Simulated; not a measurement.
# NiO: moving one atom along a line, part 2 of 4

The task, for NiO: map the energy as atom 5 (O) is pushed off its site.

DFT PBE+U, scalar-relativistic, plane waves, PAW.

## (4) Point x = -0.600 Å

Contents of input.yaml:

```yaml
crystal:
  lattice:
    - [4.2674268944, 0.0, 0.0]
    - [0.0, -4.2674268944, 0.0]
    - [0.0, 0.0, -4.2674268944]
  atoms:
    - { symbol: Ni, position: [0.0, 1.0, 1.0], spin: 1.91 }
    - { symbol: Ni, position: [0.5, 0.5, 1.0], spin: 1.91 }
    - { symbol: Ni, position: [0.5, 1.0, 0.5], spin: 1.91 }
    - { symbol: Ni, position: [0.0, 0.5, 0.5], spin: 1.91 }
    - { symbol: O, position: [0.3594000519, 0.0, 0.0], spin: 0.21 }
    - { symbol: O, position: [0.0, 0.5, 0.0], spin: 0.21 }
    - { symbol: O, position: [0.0, 0.0, 0.5], spin: 0.21 }
    - { symbol: O, position: [0.5, 0.5, 0.5], spin: 0.21 }
basis:
  ecutwfc: 420
kpoints:
  mp_grid: { grid: [6, 6, 6] }
hamiltonian:
  xc: pbe
  hubbard: { sites: [{ species: Ni, l: d, u_eff: 6.2 }] }
scf:
  occupations: { method: gaussian, width: 0.05 }
output:
  forces: true
  stress: true
  eigenvalues: true
  populations: true
  write_density: true
  write_potential: true
  elf: true
  volumetric_format: npy
magnetization:
  spin_polarized: true
```

Command:

```bash
> dft run input.yaml --threads 1 --pin off --max-ram 2560MiB --backend cpu --events-out ev --progress --plain --runs-dir out
```

Log:

```text
Warning: RAYON_NUM_THREADS=1 ignored (pool sized by the plan → 1); use --threads N
Ni: projections on atomic orbitals take those of the free atom [Ne] 3s2 3p6 3d8 4s2, of charge +0.00 (hamiltonian.pseudopotentials.projection_atoms); the dataset's partial waves leave at most 1.6e-6 of an orbital's norm unspanned inside its sphere
O: projections on atomic orbitals take those of the free atom [He] 2s2 2p4, of charge +0.00 (hamiltonian.pseudopotentials.projection_atoms); the dataset's partial waves leave at most 1.9e-8 of an orbital's norm unspanned inside its sphere
Engine: dft, aarch64-unknown-linux-gnu
Pseudopotentials: kind: paw
Pseudopotential: Ni, paw, valence charge 18, recommended cutoff 420 eV (normal), Ni.paw
Pseudopotential: O, paw, valence charge 6, recommended cutoff 420 eV (normal), O.paw
Functional definition: PBE
  parameter kappa = 0.804
  parameter beta = 0.06672455060314922
  exchange = pbe_x(kappa = kappa, mu = beta*pi^2/3)
  correlation = pbe_c(beta = beta)
Crystal: 8 atoms, lattice volume = 77.714 Å³
Basis set: ecut = 420 eV, 1503 PW (Γ), exchange–correlation on 60×60×60 points (8 copies of the dense FFT grid, shifted against one another)
Bands: 63, of which v1, the nominal top of the filled ones, is band 48 counted from 1 (47 counted from 0)
Symmetry: 8 space group operations
Space group: P4mm (ITA 99), of the structure as read, at distance tolerance 4.3e-5 Å
Magnetic group: BNS 99.163 (UNI 823), of the structure as read, at distance tolerance 4.3e-5 Å
k-points: 40 of 216 (time reversal used)
Non-local potential: Ni, projectors of the file, l = 0: 3, l = 1: 2, l = 2: 3, l = 3: 1
Non-local potential: O, projectors of the file, l = 0: 2, l = 1: 2, l = 2: 1
PAW form: soft (Blöchl's): semilocal exchange-correlation on the pseudo side does not see the compensation charge
PAW one-centre angular grid: Ni, 590 points (default); XC on 64 Gauss nodes
PAW one-centre angular grid: O, 110 points (default); XC on 64 Gauss nodes
Initial density: superposition of atomic densities (chi_scale 0.1, normalization cell, long waves kept (reshape's long-wave potential 0.04 eV rms))
Starting moments: Σ|m| = 8.48 μB on 8 of 8 sites
Initial wavefunctions: pseudopotential atomic-orbital guess
Functional: x = pbe(κ = 0.804, μ = 0.2195149727645171), c = pbe(β = 0.06672455060314922)
SCF iter   1: F=—  HF=-25622.864649 eV  |F-HF|=—  |Δ(HF+E_count)|=         —  Δρ=3.89e-1 (↑1.15e-1 ↓3.89e-1)  dr2=1.39e2  dr2_m=1.82e1  M=2.648 μB ∫|m|=2.661 μB  β_m=0.30  ethr=3.10e-3  ⟨swp⟩=6.0  Hψ=16912  notcnv=0  defer=3
preconditioner: auto → Kerker (q_TF=auto, 2.826 Å⁻¹)  [metal: Δε(μ)=0.007 eV  Ē_g=14.096 eV  σ=0.050 eV  W_gap=0.08  n_scr=26 (ndim 8)  ℏωp=33.7 eV  f_vac=0.000  D(μ)=4.32/eV (n_scr^D=32)]
spin=Collinear: Kerker preconditioning applied to the charge; magnetization (m = ρ↑ − ρ↓) channel mixes plain (no charge-response kernel on spin).
SCF iter   2: F=—  HF=-25608.151751 eV  |F-HF|=—  |Δ(HF+E_count)|=    1.47e1  Δρ=7.97e-2 (↑5.01e-2 ↓7.97e-2)  dr2=3.16e0  dr2_m=1.05e0  M=7.046 μB ∫|m|=7.053 μB  β_m=0.30  ethr=3.10e-3  ⟨swp⟩=3.8  Hψ=12203  notcnv=0  defer=635
SCF iter   3: F=—  HF=-25609.525678 eV  |F-HF|=—  |Δ(HF+E_count)|=    1.37e0  Δρ=5.96e-2 (↑3.43e-2 ↓5.96e-2)  dr2=1.31e0  dr2_m=7.83e-1  M=7.150 μB ∫|m|=7.160 μB  β_m=0.30  ethr=3.10e-3  ⟨swp⟩=3.0  Hψ=9136  notcnv=0  defer=579
SCF iter   4: F=—  HF=-25611.285091 eV  |F-HF|=—  |Δ(HF+E_count)|=    1.76e0  Δρ=5.05e-2 (↑2.57e-2 ↓5.05e-2)  dr2=7.50e-1  dr2_m=8.00e-1  M=7.323 μB ∫|m|=7.336 μB  β_m=0.30  ethr=1.37e-3  ⟨swp⟩=2.5  Hψ=8837  notcnv=0  defer=591
SCF iter   5: F=—  HF=-25612.998981 eV  |F-HF|=—  |Δ(HF+E_count)|=    1.71e0  Δρ=3.40e-2 (↑2.94e-2 ↓3.40e-2)  dr2=2.01e-1  dr2_m=6.16e-1  M=7.547 μB ∫|m|=7.563 μB  β_m=0.30  ethr=7.82e-4  ⟨swp⟩=2.6  Hψ=8369  notcnv=0  defer=591
SCF iter   6: F=—  HF=-25614.026262 eV  |F-HF|=—  |Δ(HF+E_count)|=    1.03e0  Δρ=5.08e-2 (↑1.98e-2 ↓5.08e-2)  dr2=9.56e-1  dr2_m=7.45e-1  M=7.861 μB ∫|m|=7.884 μB  β_m=0.30  ethr=2.09e-4  ⟨swp⟩=2.5  Hψ=10539  notcnv=0  defer=582
SCF iter   7: F=—  HF=-25614.758273 eV  |F-HF|=—  |Δ(HF+E_count)|=   7.32e-1  Δρ=3.03e-2 (↑2.18e-2 ↓3.03e-2)  dr2=2.27e-1  dr2_m=3.80e-1  M=7.861 μB ∫|m|=7.882 μB  β_m=0.30  ethr=2.09e-4  ⟨swp⟩=3.0  Hψ=9501  notcnv=0  defer=582
SCF iter   8: F=—  HF=-25615.198290 eV  |F-HF|=—  |Δ(HF+E_count)|=   4.40e-1  Δρ=3.58e-2 (↑1.50e-2 ↓3.58e-2)  dr2=3.90e-1  dr2_m=4.14e-1  M=8.000 μB ∫|m|=8.026 μB  β_m=0.30  ethr=2.09e-4  ⟨swp⟩=2.5  Hψ=9533  notcnv=0  defer=577
SCF iter   9: F=—  HF=-25615.450405 eV  |F-HF|=—  |Δ(HF+E_count)|=   2.52e-1  Δρ=2.09e-2 (↑2.09e-2 ↓1.47e-2)  dr2=7.37e-2  dr2_m=1.97e-1  M=7.996 μB ∫|m|=8.019 μB  β_m=0.30  ethr=2.09e-4  ⟨swp⟩=2.9  Hψ=8406  notcnv=0  defer=577
SCF iter  10: F=—  HF=-25615.620927 eV  |F-HF|=—  |Δ(HF+E_count)|=   1.71e-1  Δρ=1.49e-2 (↑1.41e-2 ↓1.49e-2)  dr2=1.03e-2  dr2_m=1.45e-1  M=8.000 μB ∫|m|=8.027 μB  β_m=0.30  ethr=7.68e-5  ⟨swp⟩=2.0  Hψ=6421  notcnv=0  defer=574
SCF iter  11: F=—  HF=-25615.747284 eV  |F-HF|=—  |Δ(HF+E_count)|=   1.26e-1  Δρ=1.72e-2 (↑7.97e-3 ↓1.72e-2)  dr2=7.84e-2  dr2_m=1.07e-1  M=8.000 μB ∫|m|=8.029 μB  β_m=0.30  ethr=1.07e-5  ⟨swp⟩=2.0  Hψ=8195  notcnv=0  defer=574
Mixer restart at iter 11: flushing history
spin-set hold released at iteration 11 (site moments contracting): the magnetisation degrees of freedom join the quasi-Newton model from the next iteration; the mixer history was flushed
SCF iter  12: F=—  HF=-25615.810258 eV  |F-HF|=—  |Δ(HF+E_count)|=   6.30e-2  Δρ=1.25e-2 (↑6.61e-3 ↓1.25e-2)  dr2=3.61e-2  dr2_m=6.24e-2  M=8.000 μB ∫|m|=8.029 μB  β_m=0.65  ethr=1.07e-5  ⟨swp⟩=2.0  Hψ=7730  notcnv=0  defer=574
SCF iter  13: F=—  HF=-25615.898084 eV  |F-HF|=—  |Δ(HF+E_count)|=   8.78e-2  Δρ=4.41e-3 (↑1.50e-3 ↓4.41e-3)  dr2=2.01e-2  dr2_m=2.46e-3  M=8.000 μB ∫|m|=8.029 μB  β_m=0.60  ethr=1.07e-5  ⟨swp⟩=2.0  Hψ=8950  notcnv=0  defer=571
SCF iter  14: F=—  HF=-25615.893390 eV  |F-HF|=—  |Δ(HF+E_count)|=   4.69e-3  Δρ=1.18e-3 (↑1.18e-3 ↓8.87e-4)  dr2=1.18e-3  dr2_m=2.67e-4  M=8.000 μB ∫|m|=8.027 μB  β_m=0.80  ethr=1.07e-5  ⟨swp⟩=2.0  Hψ=9020  notcnv=0  defer=566
SCF iter  15: F=—  HF=-25615.893733 eV  |F-HF|=—  |Δ(HF+E_count)|=   3.42e-4  Δρ=3.74e-4 (↑3.74e-4 ↓3.33e-4)  dr2=2.13e-4  dr2_m=1.09e-5  M=8.000 μB ∫|m|=8.026 μB  β_m=0.86  ethr=1.22e-6  ⟨swp⟩=2.0  Hψ=7599  notcnv=0  defer=566
SCF iter  16: F=—  HF=-25615.893751 eV  |F-HF|=—  |Δ(HF+E_count)|=   1.83e-5  Δρ=2.10e-4 (↑2.00e-4 ↓2.10e-4)  dr2=8.38e-5  dr2_m=7.08e-7  M=8.000 μB ∫|m|=8.026 μB  β_m=0.84  ethr=2.21e-7  ⟨swp⟩=2.0  Hψ=8074  notcnv=0  defer=566
SCF iter  17: F=—  HF=-25615.893739 eV  |F-HF|=—  |Δ(HF+E_count)|=   1.27e-5  Δρ=9.99e-5 (↑8.03e-5 ↓9.99e-5)  dr2=1.62e-5  dr2_m=2.50e-7  M=8.000 μB ∫|m|=8.026 μB  β_m=0.74  ethr=8.73e-8  ⟨swp⟩=2.0  Hψ=8074  notcnv=0  defer=566
SCF iter  18: F=—  HF=-25615.893734 eV  |F-HF|=—  |Δ(HF+E_count)|=   4.49e-6  Δρ=2.94e-5 (↑2.87e-5 ↓2.94e-5)  dr2=3.86e-6  dr2_m=2.76e-8  M=8.000 μB ∫|m|=8.026 μB  β_m=0.77  ethr=1.69e-8  ⟨swp⟩=2.0  Hψ=8006  notcnv=0  defer=566
SCF iter  19: F=—  HF=-25615.893734 eV  |F-HF|=—  |Δ(HF+E_count)|=   4.36e-7  Δρ=1.79e-5 (↑1.60e-5 ↓1.79e-5)  dr2=1.37e-6  dr2_m=1.00e-8  M=8.000 μB ∫|m|=8.026 μB  β_m=0.88  ethr=4.02e-9  ⟨swp⟩=2.0  Hψ=6439  notcnv=0  defer=566
SCF iter  20: F=—  HF=-25615.893733 eV  |F-HF|=—  |Δ(HF+E_count)|=   2.64e-7  Δρ=1.09e-5 (↑1.09e-5 ↓9.75e-6)  dr2=3.23e-7  dr2_m=2.00e-9  M=8.000 μB ∫|m|=8.026 μB  β_m=0.76  ethr=1.43e-9  ⟨swp⟩=2.3  Hψ=7331  notcnv=0  defer=566
SCF iter  21: F=-25615.893733 eV  HF=-25615.893733 eV  |F-HF|=4.34e-8  |Δ(HF+E_count)|=   8.85e-8  Δρ=6.65e-6 (↑3.34e-6 ↓6.65e-6)  dr2=6.24e-8  dr2_m=3.65e-9  M=8.000 μB ∫|m|=8.026 μB  ethr=1.04e-10  ⟨swp⟩=11.4  Hψ=35820  notcnv=0
SCF 1 converged in 21 iterations: F = -25615.893733 eV  dr2 = 6.24e-8
Initial density: read from a saved state, or passed on in memory by an earlier SCF of this step, an earlier step, the calling program or the single point that the run made first
Starting moments: Σ|m| = 8.48 μB on 8 of 8 sites; this step starts from the density that it was given
Initial wavefunctions: those read from a saved state, or passed on in memory by an earlier step or the calling program
iter 1 solved again at ethr=6.50e-11 eV; its pass at ethr=1.04e-6 eV (dr2=6.24e-8 eV) is discarded
SCF iter   1: F=—  HF=-25615.893733 eV  |F-HF|=—  |Δ(HF+E_count)|=         —  Δρ=6.65e-6 (↑3.34e-6 ↓6.65e-6)  dr2=6.24e-8  dr2_m=3.65e-9  M=8.000 μB ∫|m|=8.026 μB  ethr=6.50e-11  ⟨swp⟩=1.0  Hψ=20182  notcnv=0
preconditioner: auto → Resta (q_TF=auto, 2.826 Å⁻¹)  ε∞=6.7  [insulator: Δε(μ)=0.552 eV  Ē_g=14.109 eV  σ=0.050 eV  W_gap=1.00  n_scr=26 (ndim 8)  ℏωp=33.7 eV  f_vac=0.000  D(μ)=0.00/eV (n_scr^D=0)  ε∞_Penn≈6.7]
spin=Collinear: Resta preconditioning applied to the charge; magnetization (m = ρ↑ − ρ↓) channel mixes plain (no charge-response kernel on spin).
SCF iter   2: F=—  HF=-25615.383938 eV  |F-HF|=—  |Δ(HF+E_count)|=   5.10e-1  Δρ=6.08e-3 (↑3.78e-3 ↓6.08e-3)  dr2=3.87e-2  dr2_m=6.52e-3  M=6.000 μB ∫|m|=6.997 μB  ethr=1.04e-6  ⟨swp⟩=1.7  Hψ=25605  notcnv=0
SCF iter   3: F=—  HF=-25615.377622 eV  |F-HF|=—  |Δ(HF+E_count)|=   6.32e-3  Δρ=4.96e-4 (↑4.32e-4 ↓4.96e-4)  dr2=3.34e-5  dr2_m=1.41e-4  M=6.000 μB ∫|m|=6.994 μB  ethr=1.04e-6  ⟨swp⟩=1.6  Hψ=14997  notcnv=0
an SCF towards the filling of the open d shells in which the orbitals that avoid the neighbouring atoms hold both spins ahead of the others, with the run's symmetry operations kept, reached no lower state that the run goes on to. This is no proof of a minimum
Symmetry: 2 space group operations
k-points: 80 of 216 (time reversal used)
iter 1 solved again at ethr=6.50e-11 eV; its pass at ethr=1.04e-6 eV (dr2=6.24e-8 eV) is discarded
SCF iter   1: F=—  HF=-25615.893733 eV  |F-HF|=—  |Δ(HF+E_count)|=         —  Δρ=6.65e-6 (↑3.34e-6 ↓6.65e-6)  dr2=6.24e-8  dr2_m=3.65e-9  M=8.000 μB ∫|m|=8.026 μB  ethr=6.50e-11  ⟨swp⟩=1.0  Hψ=40156  notcnv=0
spin=Collinear: Resta preconditioning applied to the charge; magnetization (m = ρ↑ − ρ↓) channel mixes plain (no charge-response kernel on spin).
SCF iter   2: F=—  HF=-25615.893733 eV  |F-HF|=—  |Δ(HF+E_count)|=   8.61e-8  Δρ=1.45e-5 (↑1.09e-5 ↓1.45e-5)  dr2=3.61e-7  dr2_m=3.67e-9  M=8.000 μB ∫|m|=8.026 μB  β_m=0.30  ethr=6.50e-11  ⟨swp⟩=1.0  Hψ=35041  notcnv=0
SCF iter   3: F=-25615.893733 eV  HF=-25615.893733 eV  |F-HF|=2.38e-8  |Δ(HF+E_count)|=   8.73e-8  Δρ=2.86e-6 (↑2.58e-6 ↓2.86e-6)  dr2=2.59e-8  dr2_m=3.02e-10  M=8.000 μB ∫|m|=8.026 μB  ethr=6.50e-11  ⟨swp⟩=1.0  Hψ=27055  notcnv=0
SCF 2 converged in 3 iterations: F = -25615.893733 eV  dr2 = 2.59e-8
SCF converged after 21 iterations
Magnetization: 8.0000 μB (52.0000 up, 44.0000 down)
Absolute magnetization: 8.0220 μB (∫|ρ↑−ρ↓|, with the PAW one-centre terms)
Spin contamination: 0.0079 ħ² per cell (⟨S²⟩ above its minimum at these occupations)
Per-site moments (μB) at R_I (Å): [(1.413964257725115, 0.6326567970223116), (1.7308909081525237, 0.8801567969699999), (1.7308909081525234, 0.8801567969699999), (1.7367320721030859, 0.8801567969699999), (0.18767990249596433, 0.6326567970223116), (0.1990845622856517, 0.8801567969699999), (0.19908456228565277, 0.8801567969699999), (0.18963946270468365, 0.8801567969699999)]
Free energy (F): -25615.893733 eV
Harris-Foulkes:  -25615.893733 eV  (|F-HF|=4.34e-8)
Internal energy: -25615.893733 eV  (E = F + TS)
E sigma→0 (E₀):  -25615.893733 eV
Fermi energy:    13.781102 eV
--- Per-component energies (eV) ---
  E_band       = -1542.005448
  E_kinetic    = 1799.162017
  E_local      = -16562.592824  (includes V_loc(G=0)·N_el)
  E_nonlocal   = 2760.088070
  E_hartree    = 6800.231377
  E_xc         = -623.514308
  E_vxc        = -799.585007  (∫ρ·V_xc dr)
  E_hubbard    = 3.277745  (on-site DFT+U / exact-exchange correction)
  E_vhub       = -95.716523  (the Hubbard potential's part of the band-sum identity)
  E_paw        = -7155.614670  (= ΣΔE_a)
  E_vpaw       = -2243.813461  (= ΣTr[D̂ρ^β])
  E_aug_tail   = 0.011417  (compensation charges beyond the density's cutoff)
  E_ewald      = -12636.942558
  E_smearing   = -0.000000  (= −TS)
  E_closure    = -0.000000  (closes the sum)
  Σ components = -25615.893733   (vs F -25615.893733, Δ=0.00e0)
--- Forces (eV/Å), atoms counted from 1 ---
  atom   1  Ni   -13.65435723     0.00000000     0.00000000
  atom   2  Ni    -0.59254134     0.00000000     0.00000000
  atom   3  Ni    -0.59254134     0.00000000     0.00000000
  atom   4  Ni     0.04217498    -0.00000000     0.00000000
  atom   5  O     16.53750229     0.00000000     0.00000000
  atom   6  O     -0.89388580    -0.00000000     0.00000000
  atom   7  O     -0.89388580    -0.00000000     0.00000000
  atom   8  O      0.04748437     0.00000000     0.00000000
  max |Σ_I F_I| component: 4.99e-5 eV/Å
--- Stress (GPa, compression-positive) ---
       43.922854       0.000000       0.000000
       -0.000000       1.228274       0.000000
        0.000000       0.000000       1.228274
  P = ⅓ Tr σ = 15.4598 GPa (154.598 kbar)
--- Band table (eV; the first three rows and the last of 80) ---
  k-point 0 ↑: bands = ["-92.3261", "-92.3252", "-92.1293", "-91.4904", "-52.7144", "-52.7144", "-52.6819", "-52.6800", "-52.6683", "-52.6683", "-52.5043", "-52.4889", "-52.4889", "-51.9346", "-51.8807", "-51.8807", "-6.5042", "-5.5187", "-5.1464", "-5.0882", "5.0390", "5.5842", "5.5842", "6.0273", "6.1441", "6.1605", "6.2598", "6.5152", "6.5752", "6.5752", "6.9330", "7.0085", "7.1212", "7.2132", "7.2132", "7.4079", "7.5056", "7.5576", "7.6206", "7.6206", "7.7856", "7.7856", "8.0330", "9.5599", "9.5599", "9.6423", "10.1118", "10.1644", "10.1644", "11.2630", "11.5347", "11.5347", "14.0572", "18.2128", "18.5845", "19.2079", "22.5847", "22.5847", "24.3430", "24.8608", "25.5998", "25.5998", "27.5910"]
  k-point 1 ↑: bands = ["-92.3260", "-92.3252", "-92.1292", "-91.4903", "-52.7143", "-52.7143", "-52.6818", "-52.6801", "-52.6684", "-52.6684", "-52.5044", "-52.4890", "-52.4889", "-51.9347", "-51.8808", "-51.8808", "-6.4260", "-5.5162", "-5.1165", "-5.0825", "5.0446", "5.5188", "5.5924", "5.8342", "6.0603", "6.1393", "6.1622", "6.2353", "6.4221", "6.5280", "6.7315", "6.8653", "6.8968", "6.9969", "7.0279", "7.2430", "7.5111", "7.5556", "7.6203", "7.7156", "8.1825", "8.2968", "8.3666", "9.5048", "9.5949", "9.7319", "10.2194", "10.2607", "10.3270", "11.0296", "11.5331", "11.5614", "14.8298", "18.4574", "18.8579", "19.4483", "22.5804", "22.7000", "24.3612", "24.4659", "25.2483", "25.8693", "27.0995"]
  k-point 2 ↑: bands = ["-92.3257", "-92.3252", "-92.1291", "-91.4902", "-52.7141", "-52.7141", "-52.6815", "-52.6805", "-52.6688", "-52.6687", "-52.5045", "-52.4891", "-52.4889", "-51.9348", "-51.8809", "-51.8809", "-6.2410", "-5.5439", "-5.0787", "-5.0397", "5.0701", "5.2733", "5.3672", "5.5747", "5.6010", "6.0064", "6.1325", "6.1547", "6.1874", "6.4342", "6.5423", "6.6289", "6.7826", "6.9138", "7.0091", "7.0990", "7.2520", "7.3944", "7.6200", "7.6844", "8.7542", "8.8105", "9.1802", "9.3926", "9.5408", "9.8720", "10.2001", "10.4908", "10.5211", "10.6949", "11.5179", "11.8967", "16.2765", "18.3783", "19.7364", "20.2522", "22.5673", "23.2961", "23.7744", "24.5536", "24.9182", "26.0568", "26.1109"]
  k-point 39 ↓: bands = ["-90.0848", "-90.0848", "-89.8776", "-89.3977", "-50.5389", "-50.5256", "-50.4913", "-50.4799", "-50.4799", "-50.4771", "-50.3033", "-50.2903", "-50.2903", "-49.9700", "-49.8002", "-49.8002", "-5.1843", "-4.6989", "-4.5202", "-4.5202", "5.0089", "5.0089", "5.1682", "5.6208", "7.7154", "7.7154", "7.8712", "7.8738", "7.9647", "8.0087", "8.0087", "8.1695", "8.5573", "9.8692", "9.9094", "9.9094", "10.0044", "10.2383", "10.2383", "10.3154", "10.3839", "10.4237", "11.2053", "11.2053", "15.7603", "15.7603", "16.6581", "16.6581", "16.8184", "16.8365", "17.2372", "17.2412", "18.2674", "18.7147", "19.2254", "19.2254", "22.4739", "22.4739", "23.1545", "23.4458", "26.8502", "26.9558", "26.9558"]
Occupation matrices written to <dir>
--- Löwdin populations: 8 sites ---
  site symbol       q [e]    m [muB]
     0     Ni     16.8400     1.6266
     1     Ni     16.7973     1.7452
     2     Ni     16.7973     1.7452
     3     Ni     16.7754     1.7451
     4      O      7.0123     0.3481
     5      O      7.0778     0.2515
     6      O      7.0778     0.2515
     7      O      7.0929     0.2466
  spilling = 0.005513 (of n_electrons = 96.000000)
```

Wall time 4.5 min (1 thread of Arm Neoverse V2, shared host); peak memory 1.5 GiB.

By site:

| atom | moment in the atom's sphere (μB) | Löwdin electrons |
| --- | --- | --- |
| Ni1 | 1.41 | 16.84 |
| Ni2 | 1.73 | 16.80 |
| Ni3 | 1.73 | 16.80 |
| Ni4 | 1.74 | 16.78 |
| O5 | 0.19 | 7.01 |
| O6 | 0.20 | 7.08 |
| O7 | 0.20 | 7.08 |
| O8 | 0.19 | 7.09 |

The Löwdin counts miss 0.53 of the 96 electrons, which the atomic orbitals do not span, so they are no charges.

Density in a lattice plane of the grid's cell (edges 4.27 and 4.27 Å, at 0.000 of the third edge), which holds Ni and O.

Ten even steps from ' ' (0.11 e/Å³) to '@' (60.91 e/Å³):
```
**==::          ....                        ::==
::..                                          ..
                                                
                                                
                                                
                                                
                                                
                      ..::..                    
..                  ::==**==::                  
....              ..--##@@##--..              ..
..                  ::==**==::                  
                      ..::..                    
                                                
                                                
                                                
                                                
                                                
::..                                          ..
**==::          ....                        ::==
@@##--..        ....                      ..--##
```
Columns run along the first of these edges and rows up along the second, over one cell in 24 and 20 even steps from the bottom left corner. Atoms in the plane (fractional): Ni at (0.00, 0.00), Ni at (0.50, 0.50), O at (0.36, 0.00), O at (0.00, 0.50).

ELF in the same plane.

Ten even steps from ' ' (0.05) to '@' (0.81):
```
##**==::--**@@%%**++##@@@@%%++::        ..--++**
====--::::++%%@@@@@@@@@@@@##==::        ..::--==
..........--**%%@@@@@@@@%%++--..        ....::..
          ..--++####**++==::..                  
......      ..::::::::..                ........
****++--..                          ..::--==****
@@@@@@##++::      ..::....::::....  ..--**%%@@@@
@@@@@@@@##==..  ..::--======--::..  ..==%%@@@@@@
++**@@@@@@++..  ..--++**##**++--..  ..++@@@@%%**
::==%%@@@@**::  ..::++##@@##++::..  ::**@@@@%%==
++**@@@@@@++..  ..--++**##**++--..  ..++@@@@%%**
@@@@@@@@##==..  ..::--======--::..  ..==%%@@@@@@
@@@@@@##++::      ..::....::::....  ..--**%%@@@@
****++--..                          ..::--==****
......      ..::::::::..                ........
          ..--++####**++==::..                  
..........--**%%@@@@@@@@%%++--..        ....::..
====--::::++%%@@@@@@@@@@@@##==::        ..::--==
##**==::--**@@%%**++##@@@@%%++::        ..--++**
@@##++::--**%%##--::++%%@@%%**::        ..--++##
```
Columns run along the first of these edges and rows up along the second, over one cell in 24 and 20 even steps from the bottom left corner. Atoms in the plane (fractional): Ni at (0.00, 0.00), Ni at (0.50, 0.50), O at (0.36, 0.00), O at (0.00, 0.50).

Both are smooth fields of the valence electrons: close to the nuclei they are not physical.

Spin density (up less down) in a lattice plane of the grid's cell (edges 4.27 and 4.27 Å, at 0.000 of the third edge), which holds Ni and O.

Ten even steps from ' ' (0.00 e/Å³) to '@' (6.98 e/Å³):
```
**==::                                    ..::==
--::                                          ::
..                                              
                                                
                                                
                                                
                        ..                      
                      ::--::                    
                  ..::==##==::..                
                  ::==##@@##==::                
                  ..::==##==::..                
                      ::--::                    
                        ..                      
                                                
                                                
                                                
..                                              
--::                                          ::
**==::                                    ..::==
@@##==..                                  ..--**
```
Columns run along the first of these edges and rows up along the second, over one cell in 24 and 20 even steps from the bottom left corner. Atoms in the plane (fractional): Ni at (0.00, 0.00), Ni at (0.50, 0.50), O at (0.36, 0.00), O at (0.00, 0.50).

Maxima of ELF outside the ion cores: 0.83 in the shell around O, 0.6 Å from O.

[end of part 2 of 4]
